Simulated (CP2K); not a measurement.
CdPbS2 under changes of volume

One of the cells (24.251 Å³/atom); the others are scaled copies at fixed shape and fractional positions:

```
CELL_PARAMETERS angstrom
4.09158 0.00000 0.00000
0.00000 4.09158 0.00000
0.00000 0.00000 5.79443
ATOMIC_POSITIONS crystal
Pb 0.50000 0.50000 0.50000
Cd 0.00000 0.00000 0.00000
S 0.50000 0.50000 0.00000
S 0.00000 0.00000 0.50000
```

The cell comes from a database or a generator and needn't be the stable form of this composition.

```yaml
Program: CP2K 2026.2
Functional: PBEsol
Potentials_or_basis: POTENTIAL_UZH Pb GTH-PBE-q4, Cd GTH-PBE-q12, S GTH-PBE-q6; TZVP-MOLOPT-PBE-GTH basis
Density_cutoff: 6123 eV
k_mesh: 7 × 7 × 5
Occupations: fermi-dirac, width 0.05 eV
Spin: no spin polarisation
```

| volume (Å³/atom) | energy over the lowest point (meV/atom) | pressure (GPa) |
| --- | --- | --- |
| 22.796 | 3.43 | 1.9 |
| 23.281 | 0.00 | 0.4 |
| 23.766 | ? | ? |
| 24.251 | 5.16 | -2.1 |
| 24.736 | 12.94 | -3.1 |
| 25.221 | 23.69 | -4.0 |
| 25.706 | 37.09 | -4.8 |

Task: What does the run at 23.766 Å³/atom give?

Result: Energy over the lowest point 0.72 meV/atom; pressure -0.9 GPa.

Worked out: A Birch-Murnaghan fit of order 3 (a polynomial in V^(-2/3)) to the other rows has its minimum at 23.43 Å³/atom with B0 = V·E''(V) = 64 GPa and B' = 4.4 at fixed shape and positions, which overstates the stiffness. It gives 0.72 meV/atom at 23.766 Å³/atom, against the run's 0.72, and -dE/dV = -0.9 GPa, against -0.9.

Energies are extrapolated to zero smearing.

Caveats: the potentials were made for another functional, which shifts forces and pressure; the basis of atomic orbitals isn't converged, which shifts pressures, moduli and gaps.

Run times: 7 timed runs behind this (PBEsol single point; inputs of 4 atoms) took 9.2 to 15 s of wall time each (median 14 s), on 3 MPI ranks of Arm Neoverse V2. Launch command: `OMP_NUM_THREADS=1 mpirun -n 3 cp2k.psmp -i cdpbs2_eos.inp -o cdpbs2_eos.out`. The hosts were shared with other jobs, which can slow a run.
